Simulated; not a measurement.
## Sm3Hf: equation of state with PBE

Sm3Hf:

```
CELL_PARAMETERS angstrom
4.94337 0.00000 0.00000
0.00000 4.94337 0.00000
0.00000 0.00000 4.94337
ATOMIC_POSITIONS crystal
Hf 0.00000 0.00000 0.00000
Sm 0.50000 0.50000 0.00000
Sm 0.00000 0.50000 0.50000
Sm 0.50000 0.00000 0.50000
```

The cell comes from a database or a generator and needn't be the stable form of this composition.

* Program: an electronic-structure code
* Task: equation of state
* Functional: PBE
* Potentials or basis: built-in PAW
* Cutoff: 420 eV
* Density cutoff: 1680 eV
* k mesh: 6 × 6 × 6
* Occupations: fermi-dirac, width 0.05 eV
* Spin: collinear spin, ferromagnetic start
* Starting moments: [0.0, 5.0, 5.0, 5.0] μB

| Item | Value |
| --- | --- |
| Equilibrium volume | 31.03 Å³/atom |
| Bulk modulus | 30 GPa |
| Pressure derivative of the bulk modulus | 3.6 |

Energy against volume, from the lowest point:
| volume (Å³/atom) | energy (meV/atom) |
| --- | --- |
| 28.388 | 23.62 |
| 28.992 | 13.56 |
| 29.596 | 6.42 |
| 30.200 | 1.98 |
| 30.804 | 0.00 |
| 31.408 | 0.29 |
| 32.012 | 2.58 |

All runs of the series together: 5 min on 2 threads of Intel(R) Xeon(R) Processor @ 2.50GHz (Skylake/Cascade Lake), with other jobs on the host.

Caveat: without U or exact exchange the f levels are misplaced, which can close gaps and shift moments and volumes. Spin-orbit coupling is left out, which matters for the levels of Hf, Sm.
